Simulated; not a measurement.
# AlH7O3Si2: a spread of methods and bases, part 2 of 2

Gaussian basis; the settings change from run to run. Earlier steps stand in the parts before.

**8. B2GP-PLYP/def2-mTZVPP**

Set apart from the defaults: high accuracy.

The input, in.yaml:

```yaml
crystal:
  periodic: [false, false, false]
  atoms:
    - {symbol: O, position_ang: [1.487619, 1.691729, -1.443258]}
    - {symbol: Al, position_ang: [0.481946, 0.652758, -0.579519]}
    - {symbol: O, position_ang: [1.159354, -0.321350, 0.594210]}
    - {symbol: Si, position_ang: [2.106376, -1.117844, 1.644932]}
    - {symbol: O, position_ang: [-1.164406, 0.590975, -0.883935]}
    - {symbol: Si, position_ang: [-2.732403, 0.172478, -0.797456]}
    - {symbol: H, position_ang: [1.157763, 2.271899, -2.127076]}
    - {symbol: H, position_ang: [1.316285, -2.172526, 2.333077]}
    - {symbol: H, position_ang: [2.644488, -0.179198, 2.665229]}
    - {symbol: H, position_ang: [3.244200, -1.759067, 0.933727]}
    - {symbol: H, position_ang: [-3.190000, -0.330033, -2.119843]}
    - {symbol: H, position_ang: [-2.943121, -0.893000, 0.219216]}
    - {symbol: H, position_ang: [-3.547800, 1.358580, -0.424604]}
basis:
  gaussian: {orbitals: def2-mTZVPP}
hamiltonian: {xc: {name: B2GP-PLYP}}
accuracy: high
output: {forces: true}
```

Started as:

```
$ dft run in.yaml --threads 4 --pin off --events-out ev --progress --plain --max-ram 11315MiB
```

The program printed:

```text
Functional definition: B2GP-PLYP
  name "B2GP-PLYP"
  cite "Karton, Tarnopolsky, Lamère, Schatz & Martin, J. Phys. Chem. A 112, 12868 (2008) doi:10.1021/jp801805p"
  cite "Becke, Phys. Rev. A 38, 3098 (1988) doi:10.1103/PhysRevA.38.3098"
  cite "Lee, Yang & Parr, Phys. Rev. B 37, 785 (1988) doi:10.1103/PhysRevB.37.785"
  parameter a = 0.65
  parameter c = 0.36
  exchange = (1 - a)*b88_x + a*exact_x
  correlation = (1 - c)*lyp_c + c*(mp2_os + mp2_ss)
3688 factors; integrals over basis functions are off by at most 7.8e-8 eV
mean field evaluation 1: about -28578.1027 eV, gradient 7.7e1 eV
mean field evaluation 2: about -28578.1258 eV, gradient 7.7e1 eV
mean field evaluation 4: about -28587.5623 eV, gradient 3.3e0 eV
mean field evaluation 8: about -28587.5986 eV, gradient 3.7e-1 eV
mean field evaluation 16: about -28587.5989 eV, gradient 8.6e-5 eV
mean field -28587.59891427 eV, -1050.5748827291 hartree, gradient 6.6e-8 eV, S^2 0.000000; 0 other end points of the search recorded, 0 dependent functions left out
18 core orbitals not correlated: weight in the atoms' cores, before any rotation towards them, 1.000 or more for the frozen orbitals, at most 0.000 for the correlated occupied ones
reference -28587.59894208 eV, -1050.5748837509 hartree; 18, 18 occupied and 147, 147 virtual orbitals, 3688 factors
second order -27.86644823 eV of doubles, -0.00000000 eV of singles
the calculation of the forces begins
Total energy: -28597.63086344 eV, -1050.9435500612 hartree
Atom 0 at     1.487619     1.691729    -1.443258 Å, force     0.189586     0.155755    -0.120975 eV/Å
Atom 1 at     0.481946     0.652758    -0.579519 Å, force    -0.061214    -0.076273     0.066427 eV/Å
Atom 2 at     1.159354    -0.321350     0.594210 Å, force    -0.070293    -0.003553    -0.011732 eV/Å
Atom 3 at     2.106376    -1.117844     1.644932 Å, force     0.320512    -0.247632     0.332478 eV/Å
Atom 4 at    -1.164406     0.590975    -0.883935 Å, force     0.024155     0.092530    -0.091253 eV/Å
Atom 5 at    -2.732403     0.172478    -0.797456 Å, force    -0.490808    -0.139203     0.035106 eV/Å
Atom 6 at     1.157763     2.271899    -2.127076 Å, force     0.007617     0.054089    -0.054756 eV/Å
Atom 7 at     1.316285    -2.172526     2.333077 Å, force     0.132388     0.165595    -0.105034 eV/Å
Atom 8 at     2.644488    -0.179198     2.665229 Å, force    -0.086288    -0.155019    -0.159387 eV/Å
Atom 9 at     3.244200    -1.759067     0.933727 Å, force    -0.182292     0.097893     0.118835 eV/Å
Atom 10 at    -3.190000    -0.330033    -2.119843 Å, force     0.065809     0.079303     0.213942 eV/Å
Atom 11 at    -2.943121    -0.893000     0.219216 Å, force     0.026817     0.170201    -0.163599 eV/Å
Atom 12 at    -3.547800     1.358580    -0.424604 Å, force     0.124011    -0.193686    -0.060052 eV/Å
Dipole moment:    -0.139716     0.105893    -0.143671 e Å
```

Wall time 31 s (4 threads of Intel Xeon Platinum 8175M at 2.50GHz, shared host); peak memory 1.2 GiB.

Largest force 0.524 eV/Å, dipole 1.09 D.

**9. B2GP-PLYP/STO-3G**

Set apart from the defaults: density fitting with cc-pVTZ-jkfit.

in.yaml: that of step 8 with these lines changed.

```diff
@@ -17,5 +17,4 @@
 basis:
-  gaussian: {orbitals: def2-mTZVPP}
+  gaussian: {orbitals: STO-3G, fitting: {mean_field: cc-pVTZ-jkfit}}
 hamiltonian: {xc: {name: B2GP-PLYP}}
-accuracy: high
 output: {forces: true}
```

Launched as before.

The program printed:

```text
Functional definition: B2GP-PLYP
  name "B2GP-PLYP"
  cite "Karton, Tarnopolsky, Lamère, Schatz & Martin, J. Phys. Chem. A 112, 12868 (2008) doi:10.1021/jp801805p"
  cite "Becke, Phys. Rev. A 38, 3098 (1988) doi:10.1103/PhysRevA.38.3098"
  cite "Lee, Yang & Parr, Phys. Rev. B 37, 785 (1988) doi:10.1103/PhysRevB.37.785"
  parameter a = 0.65
  parameter c = 0.36
  exchange = (1 - a)*b88_x + a*exact_x
  correlation = (1 - c)*lyp_c + c*(mp2_os + mp2_ss)
810 factors; integrals over basis functions are off by at most 8.5e-4 eV
mean field evaluation 1: about -28230.3705 eV, gradient 3.8e1 eV
mean field evaluation 2: about -28230.3674 eV, gradient 3.8e1 eV
mean field evaluation 4: about -28235.0763 eV, gradient 1.7e0 eV
mean field evaluation 8: about -28235.0881 eV, gradient 1.6e-2 eV
mean field evaluation 16: about -28235.0881 eV, gradient 6.6e-7 eV
mean field -28235.08814607 eV, -1037.6203509380 hartree, gradient 6.6e-7 eV, S^2 0.000000; 0 other end points of the search recorded, 0 dependent functions left out
18 core orbitals not correlated: weight in the atoms' cores, before any rotation towards them, 1.000 or more for the frozen orbitals, at most 0.000 for the correlated occupied ones
reference -28235.08826501 eV, -1037.6203553090 hartree; 18, 18 occupied and 13, 13 virtual orbitals, 810 factors
second order -7.08301515 eV of doubles, -0.00000000 eV of singles
the calculation of the forces begins
Total energy: -28237.63815047 eV, -1037.7140618711 hartree
Atom 0 at     1.487619     1.691729    -1.443258 Å, force     1.594940    -2.193544     2.663795 eV/Å
Atom 1 at     0.481946     0.652758    -0.579519 Å, force    -0.949498    -0.770786     0.596421 eV/Å
Atom 2 at     1.159354    -0.321350     0.594210 Å, force    -1.012061     1.014687    -1.292019 eV/Å
Atom 3 at     2.106376    -1.117844     1.644932 Å, force     0.378999    -0.054366     0.147209 eV/Å
Atom 4 at    -1.164406     0.590975    -0.883935 Å, force     1.880543     0.379832     0.023513 eV/Å
Atom 5 at    -2.732403     0.172478    -0.797456 Å, force    -0.377692    -0.323024     0.252851 eV/Å
Atom 6 at     1.157763     2.271899    -2.127076 Å, force    -1.766337     1.425190    -1.895596 eV/Å
Atom 7 at     1.316285    -2.172526     2.333077 Å, force     0.636261     0.727687    -0.443116 eV/Å
Atom 8 at     2.644488    -0.179198     2.665229 Å, force    -0.313484    -0.765100    -0.644928 eV/Å
Atom 9 at     3.244200    -1.759067     0.933727 Å, force    -0.744513     0.382776     0.625422 eV/Å
Atom 10 at    -3.190000    -0.330033    -2.119843 Å, force     0.230077     0.347734     0.978752 eV/Å
Atom 11 at    -2.943121    -0.893000     0.219216 Å, force    -0.049300     0.730496    -0.737774 eV/Å
Atom 12 at    -3.547800     1.358580    -0.424604 Å, force     0.492064    -0.901580    -0.274530 eV/Å
Dipole moment:    -0.108474     0.098199    -0.127866 e Å
```

It took 1.9 s on 4 threads of Intel Xeon Platinum 8175M at 2.50GHz, shared host; peak memory 0.69 GiB.

Largest force 3.801 eV/Å, dipole 0.93 D.

**10. RPBE/def2-TZVPP**

This run has multiplicity 3.

in.yaml: that of step 9 with these lines changed.

```diff
@@ -17,4 +17,4 @@
 basis:
-  gaussian: {orbitals: STO-3G, fitting: {mean_field: cc-pVTZ-jkfit}}
-hamiltonian: {xc: {name: B2GP-PLYP}}
-output: {forces: true}
+  gaussian: {orbitals: def2-TZVPP}
+magnetization: {spin_polarized: true, initial_magnetization: 2}
+hamiltonian: {xc: {name: RPBE}}
```

Launched as before.

The program printed:

```text
Functional definition: RPBE
  name "RPBE"
  cite "Hammer, Hansen & Nørskov, Phys. Rev. B 59, 7413 (1999) doi:10.1103/PhysRevB.59.7413"
  cite "Perdew, Burke & Ernzerhof, Phys. Rev. Lett. 77, 3865 (1996) doi:10.1103/PhysRevLett.77.3865"
  parameter kappa = 0.804
  parameter beta = 0.06672455060314922
  exchange = rpbe_x(kappa = kappa, mu = beta*pi^2/3)
  correlation = pbe_c(beta = beta)
1711 factors; their error is unknown
mean field evaluation 1: about -28586.4518 eV, gradient 8.1e1 eV
mean field evaluation 2: about -28277.1740 eV, gradient 2.3e2 eV
mean field evaluation 4: about -28588.6391 eV, gradient 5.5e1 eV
mean field evaluation 8: about -28607.4809 eV, gradient 1.4e1 eV
mean field evaluation 16: about -28608.8268 eV, gradient 5.7e0 eV
mean field evaluation 32: about -28609.0979 eV, gradient 2.5e-3 eV
mean field evaluation 64: about -28609.0764 eV, gradient 1.4e0 eV
mean field evaluation 96: about -28606.5764 eV, gradient 5.1e0 eV
mean field evaluation 128: about -28609.0306 eV, gradient 1.4e0 eV
mean field evaluation 160: about -28606.7194 eV, gradient 7.7e0 eV
mean field evaluation 192: about -28609.0134 eV, gradient 3.6e0 eV
mean field evaluation 224: about -28608.9973 eV, gradient 4.7e-1 eV
mean field -28609.10070150 eV, -1051.3650588353 hartree, gradient 2.2e-6 eV, S^2 2.002838; 16 other end points of the search recorded, 0 dependent functions left out
reference -28609.10076531 eV, -1051.3650611800 hartree; 37, 35 occupied and 280, 282 virtual orbitals, 1711 factors
Total energy: -28609.10076531 eV, -1051.3650611800 hartree
```

It took 67 s on 4 threads of Intel Xeon Platinum 8175M at 2.50GHz, shared host; peak memory 1.4 GiB.

⟨S²⟩ 2.003.

**11. The runs in one table**

| level | charge | multiplicity | geometry | functions | energy (eV) | time |
| --- | --- | --- | --- | --- | --- | --- |
| CAM-B3LYP/6-31G* | 0 | 1 | scaled | 116 | -28609.825 | 1.2 s |
| BHLYP/def2-TZVPP | 0 | 1 | relaxed | 317 | -28660.147 | 11 s |
| B97M-V/aug-cc-pVDZ | 0 | 1 | relaxed | 213 | -28650.487 | 83 s |
| r2SCAN50/ANO-RCC-VTZP | 0 | 1 | relaxed | 290 | -28660.114 | 24 s |
| r2SCAN/aug-cc-pVTZ | 0 | 1 | relaxed | 449 | -28612.633 | 14 s |
| CAM-B3LYP/def2-SVP | 0 | 1 | relaxed | 131 | -28600.609 | 2.7 s |
| B2GP-PLYP/def2-mTZVPP | 0 | 1 | relaxed | 183 | -28597.631 | 31 s |
| B2GP-PLYP/STO-3G | 0 | 1 | relaxed | 49 | -28237.638 | 1.9 s |
| RPBE/def2-TZVPP | 0 | 3 | relaxed | 317 | -28609.101 | 67 s |

**12. Outcome**

This closing draws on all 2 parts.

```
                                         quantity                     value
                                             runs                         9
                                         quickest   CAM-B3LYP/6-31G*, 1.2 s
                                          slowest  B97M-V/aug-cc-pVDZ, 83 s
spread of total energies, same state and geometry                  422.5 eV
                  dipole, same state and geometry            0.93 to 1.29 D
```

B97M-V/aug-cc-pVDZ took 69 times as long as CAM-B3LYP/6-31G*. The jobs differ in tasks and options as well as level. Total energies at one charge and spin differ by 423 eV between levels, so only differences within one level mean anything. Some of these runs are scalar-relativistic and others not, which shifts the totals of all-electron atoms past neon by several eV an atom and more; core potentials, where a basis has them, take the core out of the total altogether. At the PBE0-D4/def2-TZVP geometry and in the same state, the sound runs without point charges leave forces up to 3.80 eV/Å (B2GP-PLYP/STO-3G). At that geometry and state the dipole changes by 38 % between the lowest and highest value.
